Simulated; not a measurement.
# AlBrClH₃OSi: single points with varied inputs

Aim: run AlBrClH₃OSi under a spread of inputs, and see what each costs and gives.

Program: an electronic-structure code, Gaussian basis. Level of theory: the settings change from run to run. These are calculated values, not measurements.

## (1) The relaxed structure

The structure was relaxed beforehand with PBE0-D4 in a triple-zeta def2 set.

SMILES `[SiH3][O][Al]([Cl])[Br]`, 8 atoms, charge 0, spin multiplicity 1.

Atoms are counted from 1 here; the program's logs count them from 0.

Bond lengths: Si1–O2 1.630 Å, Si1–H6 1.485 Å, Si1–H7 1.486 Å, Si1–H8 1.485 Å, O2–Al3 1.659 Å, Al3–Cl4 2.073 Å, Al3–Br5 2.230 Å. Angles: O2–Si1–H6 109.5°, O2–Si1–H7 110.0°, O2–Si1–H8 109.4°, H6–Si1–H7 109.2°, H6–Si1–H8 109.4°, H7–Si1–H8 109.3°, Si1–O2–Al3 174.3°, O2–Al3–Cl4 120.1°, O2–Al3–Br5 120.3°, Cl4–Al3–Br5 119.6°.

## (2) SPW92/aug-cc-pVTZ

Set apart from the defaults: atoms shaken by 0.03 Å.

Contents of in.yaml:

```yaml
crystal:
  periodic: [false, false, false]
  atoms:
    - {symbol: Si, position_ang: [-1.253797, -0.058454, 0.884980]}
    - {symbol: O, position_ang: [0.142315, -0.066602, 0.000278]}
    - {symbol: Al, position_ang: [1.497148, 0.024309, -0.990237]}
    - {symbol: Cl, position_ang: [3.015296, -1.431406, -0.944885]}
    - {symbol: Br, position_ang: [1.744406, 1.804521, -2.347254]}
    - {symbol: H, position_ang: [-1.709788, -1.510903, 1.029546]}
    - {symbol: H, position_ang: [-2.236492, 0.750523, 0.199491]}
    - {symbol: H, position_ang: [-0.951805, 0.498776, 2.206977]}
basis:
  gaussian: {orbitals: aug-cc-pVTZ}
hamiltonian: {xc: {name: SPW92}}
```

Run with:

```
$ dft run in.yaml --threads 4 --pin off --events-out ev --progress --plain --max-ram 10444MiB
```

Log:

```text
Functional definition: SPW92
  name "SPW92"
  cite "Dirac, Proc. Camb. Phil. Soc. 26, 376 (1930) doi:10.1017/S0305004100016108"
  cite "Slater, Phys. Rev. 81, 385 (1951) doi:10.1103/PhysRev.81.385"
  cite "Perdew & Wang, Phys. Rev. B 45, 13244 (1992) doi:10.1103/PhysRevB.45.13244"
  exchange = slater_x
  correlation = pw_c
1880 factors; their error is unknown
mean field evaluation 1: about -98927.0439 eV, gradient 7.4e1 eV
mean field evaluation 2: about -98837.3551 eV, gradient 1.9e2 eV
mean field evaluation 4: about -98935.7391 eV, gradient 1.7e1 eV
mean field evaluation 8: about -98936.3706 eV, gradient 3.4e-1 eV
mean field evaluation 16: about -98936.3348 eV, gradient 1.3e-4 eV
mean field -98936.33481002 eV, -3635.8432428119 hartree, gradient 2.5e-5 eV, S^2 0.000000; 0 other end points of the search recorded, 0 dependent functions left out
reference -98936.33488652 eV, -3635.8432456231 hartree; 45, 45 occupied and 279, 279 virtual orbitals, 1880 factors
Total energy: -98936.33488652 eV, -3635.8432456231 hartree
```

It took 1.1 s on 4 threads of AMD EPYC 9R45, shared host; peak memory 0.68 GiB.

## (3) B97M-V/cc-pVTZ-DK

Set apart from the defaults: charge -1, multiplicity 2, atoms shaken by 0.08 Å, density fitting with cc-pVTZ-jkfit, the search for lower states set to off.

Contents of in.yaml:

```yaml
crystal:
  periodic: [false, false, false]
  atoms:
    - {symbol: Si, position_ang: [-1.300234, -0.123344, 0.879890]}
    - {symbol: O, position_ang: [0.205989, -0.109374, 0.002595]}
    - {symbol: Al, position_ang: [1.592556, 0.150803, -1.064987]}
    - {symbol: Cl, position_ang: [2.960503, -1.419540, -0.991049]}
    - {symbol: Br, position_ang: [1.681512, 1.791210, -2.328095]}
    - {symbol: H, position_ang: [-1.758449, -1.398949, 0.937175]}
    - {symbol: H, position_ang: [-2.308797, 0.567309, 0.271337]}
    - {symbol: H, position_ang: [-0.911646, 0.458088, 2.304668]}
basis:
  gaussian: {orbitals: cc-pVTZ-DK, fitting: {mean_field: cc-pVTZ-jkfit}}
total_charge: -1
magnetization: {spin_polarized: true, initial_magnetization: 1}
hamiltonian: {xc: {name: B97M-V}}
scf: {lower_state_search: off}
output: {forces: true}
```

Same command.

Log, shortened:

```text
Functional definition: B97M-V
  name "B97M-V"
  cite "Mardirossian & Head-Gordon, J. Chem. Phys. 142, 074111 (2015) doi:10.1063/1.4907719"
  cite "Becke, J. Chem. Phys. 107, 8554 (1997) doi:10.1063/1.475007"
  cite "Vydrov & Van Voorhis, J. Chem. Phys. 133, 244103 (2010) doi:10.1063/1.3521275"
  # Of w^i u^j: cxij and so on, Table III.
[...]
  gx(w, u) = cx00 + cx01*u + cx02*u^2 + (cx10 + cx11*u)*w
  gss(w, u) = css00 + css02*u^2 + css10*w + (css32*w^3 + css42*w^4)*u^2
  gos(w, u) = cos00 + cos01*u + cos03*u^3 + cos10*w + cos32*w^3*u^2
[...]
      + integral(e_c_pw_mod_opposite_spin*gos(b97_w_opposite, b97_u_opposite)) + vv10(b, c)
[...]
739 factors; integrals over basis functions are off by at most 7.5e-1 eV
[...]
mean field -100064.86097244 eV, -3677.3158143383 hartree, gradient 6.2e-6 eV, S^2 0.752201; 0 other end points of the search recorded, 0 dependent functions left out
[...]
Total energy: -100064.86104164 eV, -3677.3158168815 hartree
Relativity: scalar
Atom 0 at    -1.300234    -0.123344     0.879890 Å, force     5.940796     1.555075     0.288611 eV/Å
Atom 1 at     0.205989    -0.109374     0.002595 Å, force    -1.720366     0.062702     0.387015 eV/Å
Atom 2 at     1.592556     0.150803    -1.064987 Å, force    -1.744328    -2.118445     4.426270 eV/Å
Atom 3 at     2.960503    -1.419540    -0.991049 Å, force     0.951375    -1.261534    -0.358029 eV/Å
Atom 4 at     1.681512     1.791210    -2.328095 Å, force     0.114545     3.360635    -3.110692 eV/Å
Atom 5 at    -1.758449    -1.398949     0.937175 Å, force    -0.966895    -2.888755     0.475716 eV/Å
Atom 6 at    -2.308797     0.567309     0.271337 Å, force    -1.974803     1.741024    -1.071060 eV/Å
Atom 7 at    -0.911646     0.458088     2.304668 Å, force    -0.600325    -0.450701    -1.037830 eV/Å
Dipole moment:    -0.015335     0.307244    -0.548980 e Å
Checks for a lower state left out: stability, starts, cluster_reference, orbital_swaps, neighbouring_geometries, increment
```

It took 3 s on 4 threads of AMD EPYC 9R45, shared host; peak memory 0.52 GiB.

Largest force 6.148 eV/Å, ⟨S²⟩ 0.752.

## (4) r2SCAN50/cc-pVTZ

Contents of in.yaml:

```yaml
crystal:
  periodic: [false, false, false]
  atoms:
    - {symbol: Si, position_ang: [-1.239229, -0.098543, 0.848945]}
    - {symbol: O, position_ang: [0.138424, -0.095446, -0.022587]}
    - {symbol: Al, position_ang: [1.486511, 0.046469, -0.979767]}
    - {symbol: Cl, position_ang: [2.948002, -1.423790, -0.940077]}
    - {symbol: Br, position_ang: [1.738510, 1.815236, -2.314172]}
    - {symbol: H, position_ang: [-1.746326, -1.488939, 0.971845]}
    - {symbol: H, position_ang: [-2.266072, 0.739003, 0.177360]}
    - {symbol: H, position_ang: [-0.967620, 0.448910, 2.202653]}
basis:
  gaussian: {orbitals: cc-pVTZ}
hamiltonian: {xc: {name: r2SCAN50}}
```

Same command.

Log, shortened:

```text
Functional definition: r2SCAN50
  name "r2SCAN50"
  cite "Bursch, Neugebauer, Ehlert & Grimme, J. Chem. Phys. 156, 134105 (2022) doi:10.1063/5.0086040"
  cite "Furness, Kaplan, Ning, Perdew & Sun, J. Phys. Chem. Lett. 11, 8208 (2020) doi:10.1021/acs.jpclett.0c02405"
  cite "Furness, Kaplan, Ning, Perdew & Sun, J. Phys. Chem. Lett. 11, 9248 (2020) doi:10.1021/acs.jpclett.0c03077"
  parent r2scan
[...]
1782 factors; their error is unknown
[...]
mean field -99144.51010827 eV, -3643.4935439162 hartree, gradient 1.4e-5 eV, S^2 0.000000; 0 other end points of the search recorded, 0 dependent functions left out
reference -99144.51011635 eV, -3643.4935442131 hartree; 45, 45 occupied and 172, 172 virtual orbitals, 1782 factors
Total energy: -99144.51011635 eV, -3643.4935442131 hartree
```

It took 1.9 s on 4 threads of AMD EPYC 9R45, shared host; peak memory 0.68 GiB.

## (5) wB97X-V/def2-SVP

Set apart from the defaults: atoms shaken by 0.03 Å, the search for lower states set to full.

Contents of in.yaml:

```yaml
crystal:
  periodic: [false, false, false]
  atoms:
    - {symbol: Si, position_ang: [-1.237772, -0.078763, 0.877416]}
    - {symbol: O, position_ang: [0.119259, -0.091122, -0.013377]}
    - {symbol: Al, position_ang: [1.461322, 0.028040, -0.978509]}
    - {symbol: Cl, position_ang: [2.938670, -1.366717, -0.970429]}
    - {symbol: Br, position_ang: [1.732739, 1.835577, -2.353886]}
    - {symbol: H, position_ang: [-1.732803, -1.483610, 0.921351]}
    - {symbol: H, position_ang: [-2.233842, 0.683486, 0.189912]}
    - {symbol: H, position_ang: [-0.970820, 0.414206, 2.153721]}
basis:
  gaussian: {orbitals: def2-SVP}
hamiltonian: {xc: {name: wB97X-V}}
scf: {lower_state_search: full}
```

Same command.

Log, shortened:

```text
Functional definition: wB97X-V
  name "wB97X-V"
  cite "Mardirossian & Head-Gordon, Phys. Chem. Chem. Phys. 16, 9904 (2014) doi:10.1039/C3CP54374A"
  cite "Becke, J. Chem. Phys. 107, 8554 (1997) doi:10.1063/1.475007"
  cite "Vydrov & Van Voorhis, J. Chem. Phys. 133, 244103 (2010) doi:10.1063/1.3521275"
[...]
      + integral(e_c_pw_opposite_spin*poly(b97_u_opposite, cos0, cos1)) + vv10(b, c)
1064 factors; integrals over basis functions are off by at most 1.1e-3 eV
299 factors; integrals over basis functions are off by at most 5.1e-6 eV
[...]
mean field -99115.65072517 eV, -3642.4329811489 hartree, gradient 1.2e-5 eV, S^2 0.000000; 0 other end points of the search recorded, 0 dependent functions left out
reference -99115.65072322 eV, -3642.4329810772 hartree; 45, 45 occupied and 70, 70 virtual orbitals, 1064 factors
Total energy: -99115.65072322 eV, -3642.4329810772 hartree
```

Run time: 1.7 s. Hardware: 4 threads of AMD EPYC 9R45, shared host; peak memory 0.52 GiB.

## (6) RPA/pcseg-2

Set apart from the defaults: finite nuclei, a point charge of 0.50 e beside it.

Contents of in.yaml:

```yaml
crystal:
  periodic: [false, false, false]
  atoms:
    - {symbol: Si, position_ang: [-1.239229, -0.098543, 0.848945]}
    - {symbol: O, position_ang: [0.138424, -0.095446, -0.022587]}
    - {symbol: Al, position_ang: [1.486511, 0.046469, -0.979767]}
    - {symbol: Cl, position_ang: [2.948002, -1.423790, -0.940077]}
    - {symbol: Br, position_ang: [1.738510, 1.815236, -2.314172]}
    - {symbol: H, position_ang: [-1.746326, -1.488939, 0.971845]}
    - {symbol: H, position_ang: [-2.266072, 0.739003, 0.177360]}
    - {symbol: H, position_ang: [-0.967620, 0.448910, 2.202653]}
basis:
  gaussian: {orbitals: pcseg-2, nuclear_model: gaussian, point_charges: [{charge: 0.50, position_ang: [5.889, 0.438, 0.073]}]}
hamiltonian: {xc: {name: HF}}
correlation: {method: rpa}
```

Same command.

Log:

```text
Functional definition: HF
  name "HF"
  cite "Fock, Z. Phys. 61, 126 (1930) doi:10.1007/BF01340294"
  parent pbe
  exchange = exact_x
  correlation = 0
1368 factors; integrals over basis functions are off by at most 1.0e-3 eV
mean field evaluation 1: about -99037.7161 eV, gradient 4.2e1 eV
mean field evaluation 2: about -99037.8609 eV, gradient 4.3e1 eV
mean field evaluation 4: about -99041.4738 eV, gradient 3.3e0 eV
mean field evaluation 8: about -99041.5331 eV, gradient 2.3e-1 eV
mean field -99041.53337152 eV, -3639.7092186407 hartree, gradient 4.9e-6 eV, S^2 0.000000; 0 other end points of the search recorded, 0 dependent functions left out
25 core orbitals not correlated: weight in the atoms' cores, before any rotation towards them, 1.000 or more for the frozen orbitals, at most 0.000 for the correlated occupied ones
reference -99041.53337152 eV, -3639.7092186407 hartree; 20, 20 occupied and 172, 172 virtual orbitals, 1368 factors
Total energy: -99067.57175773 eV, -3640.6661116847 hartree
```

Run time: 1.5 s. Hardware: 4 threads of AMD EPYC 9R45, shared host; peak memory 0.55 GiB.

## (7) PBE/def2-mTZVPP

Set apart from the defaults: a point charge of 1.00 e beside it.

Changes to in.yaml since step 6:

```diff
@@ -12,4 +12,4 @@
 basis:
-  gaussian: {orbitals: pcseg-2, nuclear_model: gaussian, point_charges: [{charge: 0.50, position_ang: [5.889, 0.438, 0.073]}]}
-hamiltonian: {xc: {name: HF}}
-correlation: {method: rpa}
+  gaussian: {orbitals: def2-mTZVPP, point_charges: [{charge: 1.00, position_ang: [6.010, 0.431, -0.506]}]}
+hamiltonian: {xc: {name: PBE}}
+output: {forces: true}
```

Same command.

Log, shortened:

```text
Functional definition: PBE
  name "PBE"
  cite "Perdew, Burke & Ernzerhof, Phys. Rev. Lett. 77, 3865 (1996) doi:10.1103/PhysRevLett.77.3865"
  parent pbe
[...]
1428 factors; their error is unknown
[...]
mean field -99121.30029943 eV, -3642.6405991734 hartree, gradient 2.4e-5 eV, S^2 0.000000; 0 other end points of the search recorded, 0 dependent functions left out
[...]
reference -99121.30034630 eV, -3642.6406008962 hartree; 45, 45 occupied and 106, 106 virtual orbitals, 1428 factors
Total energy: -99121.30034630 eV, -3642.6406008962 hartree
Atom 0 at    -1.239229    -0.098543     0.848945 Å, force    -1.107724    -0.016914     0.613807 eV/Å
Atom 1 at     0.138424    -0.095446    -0.022587 Å, force     0.881401    -0.096451    -0.400162 eV/Å
Atom 2 at     1.486511     0.046469    -0.979767 Å, force    -0.816661     0.413042    -0.091357 eV/Å
Atom 3 at     2.948002    -1.423790    -0.940077 Å, force     0.883244    -0.391060     0.092732 eV/Å
Atom 4 at     1.738510     1.815236    -2.314172 Å, force     0.242141     0.200717    -0.138881 eV/Å
Atom 5 at    -1.746326    -1.488939     0.971845 Å, force     0.017606    -0.133635    -0.014436 eV/Å
Atom 6 at    -2.266072     0.739003     0.177360 Å, force    -0.031865     0.085287    -0.092990 eV/Å
Atom 7 at    -0.967620     0.448910     2.202653 Å, force     0.101317     0.057258     0.105268 eV/Å
Dipole moment:    -0.594945     0.011637     0.089572 e Å
```

It took 0.6 s on 4 threads of AMD EPYC 9R45, shared host; peak memory 0.52 GiB.

Largest force 1.267 eV/Å, dipole 2.89 D.

## (8) B97/cc-pVTZ

Set apart from the defaults: a grid of angular degree 47, a point charge of -1.00 e beside it.

Changes to in.yaml since step 7:

```diff
@@ -12,4 +12,3 @@
 basis:
-  gaussian: {orbitals: def2-mTZVPP, point_charges: [{charge: 1.00, position_ang: [6.010, 0.431, -0.506]}]}
-hamiltonian: {xc: {name: PBE}}
-output: {forces: true}
+  gaussian: {orbitals: cc-pVTZ, final_grid: {core_spheres: 20, valence_spheres: 16, degree: 47}, point_charges: [{charge: -1.00, position_ang: [5.602, 0.980, 0.308]}]}
+hamiltonian: {xc: {name: B97}}
```

Same command.

Log, shortened:

```text
Functional definition: B97
  name "B97"
  cite "Becke, J. Chem. Phys. 107, 8554 (1997) doi:10.1063/1.475007"
[...]
      + integral(e_c_pw_opposite_spin*poly(b97_u_opposite, cos0, cos1, cos2))
1608 factors; their error is unknown
[...]
mean field -99141.41051853 eV, -3643.3796360945 hartree, gradient 4.3e-5 eV, S^2 0.000000; 0 other end points of the search recorded, 0 dependent functions left out
reference -99141.41054818 eV, -3643.3796371840 hartree; 45, 45 occupied and 172, 172 virtual orbitals, 1608 factors
Total energy: -99141.41054818 eV, -3643.3796371840 hartree
```

Run time: 1.6 s. Hardware: 4 threads of AMD EPYC 9R45, shared host; peak memory 0.66 GiB.

## (9) MP2/x2c-TZVPPall

Changes to in.yaml since step 8:

```diff
@@ -12,3 +12,4 @@
 basis:
-  gaussian: {orbitals: cc-pVTZ, final_grid: {core_spheres: 20, valence_spheres: 16, degree: 47}, point_charges: [{charge: -1.00, position_ang: [5.602, 0.980, 0.308]}]}
-hamiltonian: {xc: {name: B97}}
+  gaussian: {orbitals: x2c-TZVPPall}
+hamiltonian: {xc: {name: HF}}
+correlation: {method: mp2}
```

Launched as before.

Log:

```text
Functional definition: HF
  name "HF"
  cite "Fock, Z. Phys. 61, 126 (1930) doi:10.1007/BF01340294"
  parent pbe
  exchange = exact_x
  correlation = 0
1494 factors; integrals over basis functions are off by at most 1.3e-3 eV
mean field evaluation 1: about -99977.5759 eV, gradient 4.1e1 eV
mean field evaluation 2: about -99977.7332 eV, gradient 4.2e1 eV
mean field evaluation 4: about -99981.1669 eV, gradient 3.2e0 eV
mean field evaluation 8: about -99981.2266 eV, gradient 2.5e-1 eV
mean field -99981.22697191 eV, -3674.2423215078 hartree, gradient 9.2e-6 eV, S^2 0.000000; 0 other end points of the search recorded, 0 dependent functions left out
25 core orbitals not correlated: weight in the atoms' cores, before any rotation towards them, 1.000 or more for the frozen orbitals, at most 0.000 for the correlated occupied ones
reference -99981.22697191 eV, -3674.2423215078 hartree; 20, 20 occupied and 202, 202 virtual orbitals, 1494 factors
second order -24.17721509 eV of doubles, -0.00000000 eV of singles
Total energy: -100005.40418699 eV, -3675.1308177744 hartree
Relativity: scalar
```

Run time: 1.6 s. Hardware: 4 threads of AMD EPYC 9R45, shared host; peak memory 0.65 GiB.

## (10) RPBE/def2-mTZVP

This run has coordinates scaled by 1.25.

Contents of in.yaml:

```yaml
crystal:
  periodic: [false, false, false]
  atoms:
    - {symbol: Si, position_ang: [-1.549036, -0.123179, 1.061182]}
    - {symbol: O, position_ang: [0.173029, -0.119307, -0.028234]}
    - {symbol: Al, position_ang: [1.858139, 0.058086, -1.224709]}
    - {symbol: Cl, position_ang: [3.685002, -1.779738, -1.175096]}
    - {symbol: Br, position_ang: [2.173138, 2.269045, -2.892715]}
    - {symbol: H, position_ang: [-2.182907, -1.861173, 1.214806]}
    - {symbol: H, position_ang: [-2.832590, 0.923754, 0.221700]}
    - {symbol: H, position_ang: [-1.209525, 0.561137, 2.753316]}
basis:
  gaussian: {orbitals: def2-mTZVP}
hamiltonian: {xc: {name: RPBE}}
output: {forces: true}
```

The command is unchanged.

Log, shortened:

```text
Functional definition: RPBE
  name "RPBE"
  cite "Hammer, Hansen & Nørskov, Phys. Rev. B 59, 7413 (1999) doi:10.1103/PhysRevB.59.7413"
  cite "Perdew, Burke & Ernzerhof, Phys. Rev. Lett. 77, 3865 (1996) doi:10.1103/PhysRevLett.77.3865"
[...]
1324 factors; their error is unknown
[...]
mean field -99133.01683587 eV, -3643.0711739459 hartree, gradient 2.5e-5 eV, S^2 0.000000; 1 other end points of the search recorded, 0 dependent functions left out
[...]
reference -99133.01688858 eV, -3643.0711758832 hartree; 45, 45 occupied and 90, 90 virtual orbitals, 1324 factors
Total energy: -99133.01688858 eV, -3643.0711758832 hartree
Atom 0 at    -1.549036    -0.123179     1.061182 Å, force     0.968023     0.141679    -0.701695 eV/Å
Atom 1 at     0.173029    -0.119307    -0.028234 Å, force     0.152328     0.134735    -0.198822 eV/Å
Atom 2 at     1.858139     0.058086    -1.224709 Å, force    -1.590147    -0.286188     1.194345 eV/Å
Atom 3 at     3.685002    -1.779738    -1.175096 Å, force    -1.987020     2.008473    -0.058751 eV/Å
Atom 4 at     2.173138     2.269045    -2.892715 Å, force    -0.250362    -1.995045     1.484716 eV/Å
Atom 5 at    -2.182907    -1.861173     1.214806 Å, force     1.087606     2.659245    -0.304884 eV/Å
Atom 6 at    -2.832590     0.923754     0.221700 Å, force     2.039080    -1.607299     1.238933 eV/Å
Atom 7 at    -1.209525     0.561137     2.753316 Å, force    -0.419508    -1.055598    -2.653843 eV/Å
Dipole moment:    -0.534743     0.032631     0.317777 e Å
```

Wall time 0.6 s (4 threads of AMD EPYC 9R45, shared host); peak memory 0.52 GiB.

Largest force 2.889 eV/Å, dipole 2.99 D.

## (11) All runs side by side

```csv
level,charge,multiplicity,geometry,functions,energy (eV),time
SPW92/aug-cc-pVTZ,0,1,shaken,324,-98936.335,1.1 s
B97M-V/cc-pVTZ-DK,-1,2,shaken,217,-100064.861,3 s
r2SCAN50/cc-pVTZ,0,1,relaxed,217,-99144.510,1.9 s
wB97X-V/def2-SVP,0,1,shaken,115,-99115.651,1.7 s
RPA/pcseg-2,0,1,"relaxed, point charge",217,-99067.572,1.5 s
PBE/def2-mTZVPP,0,1,"relaxed, point charge",151,-99121.300,0.6 s
B97/cc-pVTZ,0,1,"relaxed, point charge",217,-99141.411,1.6 s
MP2/x2c-TZVPPall,0,1,relaxed,247,-100005.404,1.6 s
RPBE/def2-mTZVP,0,1,scaled,135,-99133.017,0.6 s
```

## (12) What came out

```
                                         quantity                   value
                                             runs                       9
                                         quickest  PBE/def2-mTZVPP, 0.6 s
                                          slowest  B97M-V/cc-pVTZ-DK, 3 s
spread of total energies, same state and geometry                860.9 eV
```

In words: Run time spans a factor of 5, from PBE/def2-mTZVPP to B97M-V/cc-pVTZ-DK. The jobs differ in tasks and options as well as level. The totals spread over 861 eV; they can't be compared across methods or bases. Some of these runs are scalar-relativistic and others not, which shifts the totals of all-electron atoms past neon by several eV an atom and more; core potentials, where a basis has them, take the core out of the total altogether.
